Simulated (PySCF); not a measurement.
**Ways to converge the SCF of Mg³⁺**

The same problem is solved with other solver options, one edit a run.

Method: each script names its method and basis; program: PySCF 2.14.0.

2 further runs of the same task are left out: 2 that didn't finish.

## (1) The atom

Mg³⁺: 1 atom, charge 3, spin multiplicity 2.

## (2) The run that the others are compared with

input.py reads:

```python
from pyscf import gto, scf, ci

mol = gto.M(
    atom='Mg 0 0 0',
    basis='jorge-tzp-dkh',
    charge=3,
    spin=1,
    verbose=4,
)
mf = scf.UHF(mol)
mf = mf.sfx2c1e()
mf.kernel()
ci.CISD(mf, frozen=1).kernel()
mf.dip_moment()
print('orbital energies (hartree):', [e[max(0, n-3):n+3].round(4) for e, n in zip(mf.mo_energy, mol.nelec)])
```

The run is started by

```sh
OMP_NUM_THREADS=1 python input.py
```

The log of this run is left out.

It gives: E(SCF) = -196.232516 Eh, 7 cycles, E(CISD) − E(SCF) = -0.02986 Eh, ⟨S²⟩ = 0.750.

## (3) Initial guess hcore

Run 1 changes initial guess: minao → hcore.

Edit input.py of step 2 so:

```diff
@@ -11,2 +11,3 @@
 mf = mf.sfx2c1e()
+mf.init_guess = 'hcore'
 mf.kernel()
```

The run is started by

```sh
OMP_NUM_THREADS=1 python input.py
```

Standard output:

```text
PySCF version 2.14.0

[INPUT] verbose = 4
[INPUT] num. atoms = 1
[INPUT] num. electrons = 9
[INPUT] charge = 3
[INPUT] spin (= nelec alpha-beta = 2S) = 1
[INPUT] symmetry False subgroup None
[INPUT] Mole.unit = angstrom
[INPUT] Symbol           X                Y                Z      unit          X                Y                Z       unit  Magmom
[INPUT]  1 Mg     0.000000000000   0.000000000000   0.000000000000 AA    0.000000000000   0.000000000000   0.000000000000 Bohr   0.0

nuclear repulsion = 0
number of shells = 16
number of NR pGTOs = 60
number of NR cGTOs = 40
basis = jorge-tzp-dkh
ecp = {}

******** <class 'pyscf.x2c.sfx2c1e.sfX2C1eUHF'> ********
method = sfX2C1eUHF
initial guess = hcore
damping factor = 0
level_shift factor = 0
DIIS = <class 'pyscf.scf.diis.CDIIS'>
diis_start_cycle = 1
diis_space = 8
diis_damp = 0
SCF conv_tol = 1e-09
SCF conv_tol_grad = None
SCF max_cycles = 50
direct_scf = True
direct_scf_tol = 1e-13
number electrons alpha = 5  beta = 4

******** <class 'pyscf.x2c.sfx2c1e.SpinFreeX2CHelper'> ********
approx = 1e
xuncontract = 1
Set gradient conv threshold to 3.16228e-05
Initial guess from hcore.
[... the frontier-level lines of each cycle are left out ...]

init E= -192.82296401621
cycle= 1 E= -196.220235840717  delta_E= -3.4  |g|= 0.33  |ddm|= 3.51
cycle= 2 E= -196.232379408376  delta_E= -0.0121  |g|= 0.0361  |ddm|= 0.245
cycle= 3 E= -196.232512847804  delta_E= -0.000133  |g|= 0.00362  |ddm|= 0.0175
cycle= 4 E= -196.232515577765  delta_E= -2.73e-06  |g|= 0.000151  |ddm|= 0.00308
cycle= 5 E= -196.232515581964  delta_E= -4.2e-09  |g|= 1.01e-05  |ddm|= 0.000112
cycle= 6 E= -196.232515581996  delta_E= -3.21e-11  |g|= 1.28e-06  |ddm|= 9.66e-06
Extra cycle  E= -196.232515581996  delta_E= -4.83e-13  |g|= 3.47e-07  |ddm|= 1e-06
converged SCF energy = -196.232515581996  <S^2> = 0.75032538  2S+1 = 2.0003254

******** <class 'pyscf.ci.ucisd.UCISD'> ********
CISD nocc = (np.int64(4), np.int64(3)), nmo = (39, 39)
frozen orbitals 1
max_cycle = 50
direct = 0
conv_tol = 1e-09
max_cycle = 50
max_space = 12
lindep = 0
nroots = 1
Init t2, MP2 energy = -0.0276750734818001
UCISD converged
E(UCISD) = -196.2623789890541  E_corr = -0.02986340705798819
Dipole moment(X, Y, Z, Debye):  0.00000, -0.00000, -0.00000
orbital energies (hartree): [array([-4.3222, -4.1595, -4.1595, -0.9894, -0.7847, -0.7672]), array([-5.3929, -4.0741, -4.0741, -2.806 , -0.9785, -0.7641])]
```

Run time: 1 s. Hardware: 1 thread of Arm Neoverse V2, shared host.

Outcome: E(SCF) = -196.232516 Eh (no change), 6 cycles, E(CISD) − E(SCF) = -0.02986 Eh, ⟨S²⟩ = 0.750.

## (4) Cycle limit 8

Run 2 changes cycle limit: 50 → 8.

Edit input.py of step 2 so:

```diff
@@ -11,2 +11,3 @@
 mf = mf.sfx2c1e()
+mf.max_cycle = 8
 mf.kernel()
```

The run is started by

```sh
OMP_NUM_THREADS=1 python input.py
```

Standard output:

```text
PySCF version 2.14.0

[INPUT] verbose = 4
[INPUT] num. atoms = 1
[INPUT] num. electrons = 9
[INPUT] charge = 3
[INPUT] spin (= nelec alpha-beta = 2S) = 1
[INPUT] symmetry False subgroup None
[INPUT] Mole.unit = angstrom
[INPUT] Symbol           X                Y                Z      unit          X                Y                Z       unit  Magmom
[INPUT]  1 Mg     0.000000000000   0.000000000000   0.000000000000 AA    0.000000000000   0.000000000000   0.000000000000 Bohr   0.0

nuclear repulsion = 0
number of shells = 16
number of NR pGTOs = 60
number of NR cGTOs = 40
basis = jorge-tzp-dkh
ecp = {}

******** <class 'pyscf.x2c.sfx2c1e.sfX2C1eUHF'> ********
method = sfX2C1eUHF
initial guess = minao
damping factor = 0
level_shift factor = 0
DIIS = <class 'pyscf.scf.diis.CDIIS'>
diis_start_cycle = 1
diis_space = 8
diis_damp = 0
SCF conv_tol = 1e-09
SCF conv_tol_grad = None
SCF max_cycles = 8
direct_scf = True
direct_scf_tol = 1e-13
number electrons alpha = 5  beta = 4

******** <class 'pyscf.x2c.sfx2c1e.SpinFreeX2CHelper'> ********
approx = 1e
xuncontract = 1
Set gradient conv threshold to 3.16228e-05
init E= -199.914333229244
[... the frontier-level lines of each cycle are left out ...]

cycle= 1 E= -196.107801026492  delta_E= 3.81  |g|= 0.793  |ddm|= 1.51
cycle= 2 E= -196.231288119999  delta_E= -0.123  |g|= 0.118  |ddm|= 0.555
cycle= 3 E= -196.232493810683  delta_E= -0.00121  |g|= 0.0104  |ddm|= 0.068
cycle= 4 E= -196.232514995203  delta_E= -2.12e-05  |g|= 0.00144  |ddm|= 0.00786
cycle= 5 E= -196.232515577929  delta_E= -5.83e-07  |g|= 0.000117  |ddm|= 0.00141
cycle= 6 E= -196.232515581978  delta_E= -4.05e-09  |g|= 7.87e-06  |ddm|= 0.000117
cycle= 7 E= -196.232515581996  delta_E= -1.8e-11  |g|= 4.79e-07  |ddm|= 7.39e-06
Extra cycle  E= -196.232515581996  delta_E= -1.14e-13  |g|= 9.52e-08  |ddm|= 3.63e-07
converged SCF energy = -196.232515581996  <S^2> = 0.75032537  2S+1 = 2.0003253

******** <class 'pyscf.ci.ucisd.UCISD'> ********
CISD nocc = (np.int64(4), np.int64(3)), nmo = (39, 39)
frozen orbitals 1
max_cycle = 50
direct = 0
conv_tol = 1e-09
max_cycle = 50
max_space = 12
lindep = 0
nroots = 1
Init t2, MP2 energy = -0.0276750740600164
UCISD converged
E(UCISD) = -196.2623789890247  E_corr = -0.02986340702861724
Dipole moment(X, Y, Z, Debye):  0.00000, -0.00000, -0.00000
orbital energies (hartree): [array([-4.3222, -4.1595, -4.1595, -0.9894, -0.7847, -0.7672]), array([-5.3929, -4.0741, -4.0741, -2.806 , -0.9785, -0.7641])]
```

Wall time 1 s (1 thread of Arm Neoverse V2, shared host).

This run: E(SCF) = -196.232516 Eh (no change), 7 cycles, E(CISD) − E(SCF) = -0.02986 Eh, ⟨S²⟩ = 0.750.

## (5) Initial guess sap

Run 3 changes initial guess: minao → sap.

Edit input.py of step 2 so:

```diff
@@ -11,2 +11,3 @@
 mf = mf.sfx2c1e()
+mf.init_guess = 'sap'
 mf.kernel()
```

The run is started by

```sh
OMP_NUM_THREADS=1 python input.py
```

Standard output:

```text
PySCF version 2.14.0

[INPUT] verbose = 4
[INPUT] num. atoms = 1
[INPUT] num. electrons = 9
[INPUT] charge = 3
[INPUT] spin (= nelec alpha-beta = 2S) = 1
[INPUT] symmetry False subgroup None
[INPUT] Mole.unit = angstrom
[INPUT] Symbol           X                Y                Z      unit          X                Y                Z       unit  Magmom
[INPUT]  1 Mg     0.000000000000   0.000000000000   0.000000000000 AA    0.000000000000   0.000000000000   0.000000000000 Bohr   0.0

nuclear repulsion = 0
number of shells = 16
number of NR pGTOs = 60
number of NR cGTOs = 40
basis = jorge-tzp-dkh
ecp = {}

******** <class 'pyscf.x2c.sfx2c1e.sfX2C1eUHF'> ********
method = sfX2C1eUHF
initial guess = sap
damping factor = 0
level_shift factor = 0
DIIS = <class 'pyscf.scf.diis.CDIIS'>
diis_start_cycle = 1
diis_space = 8
diis_damp = 0
SCF conv_tol = 1e-09
SCF conv_tol_grad = None
SCF max_cycles = 50
direct_scf = True
direct_scf_tol = 1e-13
number electrons alpha = 5  beta = 4

******** <class 'pyscf.x2c.sfx2c1e.SpinFreeX2CHelper'> ********
approx = 1e
xuncontract = 1
Set gradient conv threshold to 3.16228e-05
Initial guess from superposition of atomic potentials (doi:10.1021/acs.jctc.8b01089)
This is the Gaussian fit version as described in doi:10.1063/5.0004046.
Found SAP basis sapgrasplarge

WARN: SAP basis coefficients must be equal or closeto total electronic charge: -12.0 !≃ 9
Check fails with value 3.0

[... the frontier-level lines of each cycle are left out ...]

init E= -191.449123097625

cycle= 1 E= -196.154146694816  delta_E= -4.71  |g|= 0.719  |ddm|= 1.49
cycle= 2 E= -196.231974848274  delta_E= -0.0778  |g|= 0.0737  |ddm|= 0.555
cycle= 3 E= -196.232504099575  delta_E= -0.000529  |g|= 0.00638  |ddm|= 0.0437
cycle= 4 E= -196.232515347859  delta_E= -1.12e-05  |g|= 0.000911  |ddm|= 0.00581
cycle= 5 E= -196.232515580677  delta_E= -2.33e-07  |g|= 6.74e-05  |ddm|= 0.000881
cycle= 6 E= -196.232515581973  delta_E= -1.3e-09  |g|= 6.83e-06  |ddm|= 6.49e-05
cycle= 7 E= -196.232515581986  delta_E= -1.32e-11  |g|= 2.81e-07  |ddm|= 6.45e-06
Extra cycle  E= -196.232515581986  delta_E= 1.99e-13  |g|= 4.64e-08  |ddm|= 1.73e-07
converged SCF energy = -196.232515581986  <S^2> = 0.75032537  2S+1 = 2.0003253

******** <class 'pyscf.ci.ucisd.UCISD'> ********
CISD nocc = (np.int64(4), np.int64(3)), nmo = (39, 39)
frozen orbitals 1
max_cycle = 50
direct = 0
conv_tol = 1e-09
max_cycle = 50
max_space = 12
lindep = 0
nroots = 1
Init t2, MP2 energy = -0.0276750739890434
UCISD converged
E(UCISD) = -196.2623789890109  E_corr = -0.02986340702506074
Dipole moment(X, Y, Z, Debye):  0.00000,  0.00000, -0.00000
orbital energies (hartree): [array([-4.3222, -4.1595, -4.1595, -0.9894, -0.7847, -0.7672]), array([-5.3929, -4.0741, -4.0741, -2.806 , -0.9785, -0.7641])]
```

Wall time 1 s (1 thread of Arm Neoverse V2, shared host).

Result: E(SCF) = -196.232516 Eh (no change), 7 cycles, E(CISD) − E(SCF) = -0.02986 Eh, ⟨S²⟩ = 0.750.

## (6) Convergence threshold 0.001 hartree

Run 4 changes convergence threshold: default → 0.001 hartree.

Edit input.py of step 2 so:

```diff
@@ -11,2 +11,3 @@
 mf = mf.sfx2c1e()
+mf.conv_tol = 0.001
 mf.kernel()
```

The run is started by

```sh
OMP_NUM_THREADS=1 python input.py
```

Standard output:

```text
PySCF version 2.14.0

[INPUT] verbose = 4
[INPUT] num. atoms = 1
[INPUT] num. electrons = 9
[INPUT] charge = 3
[INPUT] spin (= nelec alpha-beta = 2S) = 1
[INPUT] symmetry False subgroup None
[INPUT] Mole.unit = angstrom
[INPUT] Symbol           X                Y                Z      unit          X                Y                Z       unit  Magmom
[INPUT]  1 Mg     0.000000000000   0.000000000000   0.000000000000 AA    0.000000000000   0.000000000000   0.000000000000 Bohr   0.0

nuclear repulsion = 0
number of shells = 16
number of NR pGTOs = 60
number of NR cGTOs = 40
basis = jorge-tzp-dkh
ecp = {}

******** <class 'pyscf.x2c.sfx2c1e.sfX2C1eUHF'> ********
method = sfX2C1eUHF
initial guess = minao
damping factor = 0
level_shift factor = 0
DIIS = <class 'pyscf.scf.diis.CDIIS'>
diis_start_cycle = 1
diis_space = 8
diis_damp = 0
SCF conv_tol = 0.001
SCF conv_tol_grad = None
SCF max_cycles = 50
direct_scf = True
direct_scf_tol = 1e-13
number electrons alpha = 5  beta = 4

******** <class 'pyscf.x2c.sfx2c1e.SpinFreeX2CHelper'> ********
approx = 1e
xuncontract = 1
Set gradient conv threshold to 0.0316228
init E= -199.914333229244
[... the frontier-level lines of each cycle are left out ...]

cycle= 1 E= -196.107801026492  delta_E= 3.81  |g|= 0.793  |ddm|= 1.51
cycle= 2 E= -196.231288119999  delta_E= -0.123  |g|= 0.118  |ddm|= 0.555
cycle= 3 E= -196.232493810683  delta_E= -0.00121  |g|= 0.0104  |ddm|= 0.068
cycle= 4 E= -196.232514995203  delta_E= -2.12e-05  |g|= 0.00144  |ddm|= 0.00786
Extra cycle  E= -196.232515539962  delta_E= -5.45e-07  |g|= 0.000383  |ddm|= 0.00111
converged SCF energy = -196.232515539962  <S^2> = 0.75032064  2S+1 = 2.0003206

******** <class 'pyscf.ci.ucisd.UCISD'> ********
CISD nocc = (np.int64(4), np.int64(3)), nmo = (39, 39)
frozen orbitals 1
max_cycle = 50
direct = 0
conv_tol = 1e-09
max_cycle = 50
max_space = 12
lindep = 0
nroots = 1
Init t2, MP2 energy = -0.0276754892173352
UCISD converged
E(UCISD) = -196.2623789809253  E_corr = -0.029863440963713
Dipole moment(X, Y, Z, Debye):  0.00000, -0.00000, -0.00000
orbital energies (hartree): [array([-4.3221, -4.1594, -4.1594, -0.9894, -0.7847, -0.7672]), array([-5.393 , -4.0742, -4.0742, -2.8061, -0.9785, -0.7641])]
```

Run time: 1 s. Hardware: 1 thread of Arm Neoverse V2, shared host.

Outcome: E(SCF) = -196.232516 Eh (no change), 4 cycles, E(CISD) − E(SCF) = -0.02986 Eh, ⟨S²⟩ = 0.750.

## (7) Level shift 1 hartree

Run 5 changes level shift: none → 1 hartree.

Edit input.py of step 2 so:

```diff
@@ -11,2 +11,3 @@
 mf = mf.sfx2c1e()
+mf.level_shift = 1.0
 mf.kernel()
```

The run is started by

```sh
OMP_NUM_THREADS=1 python input.py
```

Standard output:

```text
PySCF version 2.14.0

[INPUT] verbose = 4
[INPUT] num. atoms = 1
[INPUT] num. electrons = 9
[INPUT] charge = 3
[INPUT] spin (= nelec alpha-beta = 2S) = 1
[INPUT] symmetry False subgroup None
[INPUT] Mole.unit = angstrom
[INPUT] Symbol           X                Y                Z      unit          X                Y                Z       unit  Magmom
[INPUT]  1 Mg     0.000000000000   0.000000000000   0.000000000000 AA    0.000000000000   0.000000000000   0.000000000000 Bohr   0.0

nuclear repulsion = 0
number of shells = 16
number of NR pGTOs = 60
number of NR cGTOs = 40
basis = jorge-tzp-dkh
ecp = {}

******** <class 'pyscf.x2c.sfx2c1e.sfX2C1eUHF'> ********
method = sfX2C1eUHF
initial guess = minao
damping factor = 0
level_shift factor = 1.0
DIIS = <class 'pyscf.scf.diis.CDIIS'>
diis_start_cycle = 1
diis_space = 8
diis_damp = 0
SCF conv_tol = 1e-09
SCF conv_tol_grad = None
SCF max_cycles = 50
direct_scf = True
direct_scf_tol = 1e-13
number electrons alpha = 5  beta = 4

******** <class 'pyscf.x2c.sfx2c1e.SpinFreeX2CHelper'> ********
approx = 1e
xuncontract = 1
Set gradient conv threshold to 3.16228e-05
init E= -199.914333229244
[... the frontier-level lines of each cycle are left out ...]

cycle= 1 E= -196.109052204926  delta_E= 3.81  |g|= 0.79  |ddm|= 1.51
cycle= 2 E= -196.229346013391  delta_E= -0.12  |g|= 0.125  |ddm|= 0.46
cycle= 3 E= -196.232291417513  delta_E= -0.00295  |g|= 0.0286  |ddm|= 0.0456
cycle= 4 E= -196.232500286944  delta_E= -0.000209  |g|= 0.0071  |ddm|= 0.0128
cycle= 5 E= -196.232514777447  delta_E= -1.45e-05  |g|= 0.00162  |ddm|= 0.00379
cycle= 6 E= -196.232515542523  delta_E= -7.65e-07  |g|= 0.000356  |ddm|= 0.000817
cycle= 7 E= -196.232515580085  delta_E= -3.76e-08  |g|= 7.83e-05  |ddm|= 0.000157
cycle= 8 E= -196.232515581901  delta_E= -1.82e-09  |g|= 1.74e-05  |ddm|= 3.04e-05
cycle= 9 E= -196.232515581991  delta_E= -8.98e-11  |g|= 3.92e-06  |ddm|= 6.33e-06
Extra cycle  E= -196.232515581996  delta_E= -4.8e-12  |g|= 5.93e-07  |ddm|= 1.55e-06
converged SCF energy = -196.232515581996  <S^2> = 0.75032537  2S+1 = 2.0003253

******** <class 'pyscf.ci.ucisd.UCISD'> ********
CISD nocc = (np.int64(4), np.int64(3)), nmo = (39, 39)
frozen orbitals 1
max_cycle = 50
direct = 0
conv_tol = 1e-09
max_cycle = 50
max_space = 12
lindep = 0
nroots = 1
Init t2, MP2 energy = -0.0276750752446663
UCISD converged
E(UCISD) = -196.2623789891066  E_corr = -0.0298634071105152
Dipole moment(X, Y, Z, Debye):  0.00000, -0.00000, -0.00000
orbital energies (hartree): [array([-4.3222, -4.1595, -4.1595, -0.9894, -0.7847, -0.7672]), array([-5.3929, -4.0741, -4.0741, -2.806 , -0.9785, -0.7641])]
```

Run time: 1 s. Hardware: 1 thread of Arm Neoverse V2, shared host.

Outcome: E(SCF) = -196.232516 Eh (no change), 9 cycles, E(CISD) − E(SCF) = -0.02986 Eh, ⟨S²⟩ = 0.750.

## (8) Side by side

| run | E(SCF) (hartree) | from base (eV) | cycles | gap, α spin (eV) | after the SCF |
| --- | --- | --- | --- | --- | --- |
| base | -196.232516 | 0 | 7 | 86.26 | CISD correlation -0.813 eV, core frozen |
| initial guess hcore | -196.232516 | 0.0000 | 6 | 86.26 | CISD correlation -0.813 eV, core frozen |
| cycle limit 8 | -196.232516 | 0.0000 | 7 | 86.26 | CISD correlation -0.813 eV, core frozen |
| initial guess sap | -196.232516 | 0.0000 | 7 | 86.26 | CISD correlation -0.813 eV, core frozen |
| convergence threshold 0.001 hartree | -196.232516 | 0.0000 | 4 | 86.26 | CISD correlation -0.813 eV, core frozen |
| level shift 1 hartree | -196.232516 | 0.0000 | 9 | 86.26 | CISD correlation -0.813 eV, core frozen |

Wall time on 1 thread of Arm Neoverse V2, shared host, start-up included: base 1 s; initial guess hcore 1 s; cycle limit 8 1 s; initial guess sap 1 s; convergence threshold 0.001 hartree 1 s; level shift 1 hartree 1 s.

Distance from each run's final energy (log10 hartree) by cycle:

| run | cycle 1 | cycle 2 | cycle 3 | cycle 5 | cycle 8 | cycle 12 |
| --- | --- | --- | --- | --- | --- | --- |
| base | -0.9 | -2.9 | -4.7 | -8.4 | done | done |
| initial guess hcore | -1.9 | -3.9 | -5.6 | -10.5 | done | done |
| cycle limit 8 | -0.9 | -2.9 | -4.7 | -8.4 | done | done |
| initial guess sap | -1.1 | -3.3 | -4.9 | -8.9 | done | done |
| convergence threshold 0.001 hartree | -0.9 | -2.9 | -4.7 | done | done | done |
| level shift 1 hartree | -0.9 | -2.5 | -3.6 | -6.1 | -10.0 | done |

What this shows: With initial guess hcore or cycle limit 8 or initial guess sap or convergence threshold 0.001 hartree or level shift 1 hartree the SCF ends at the base energy. 
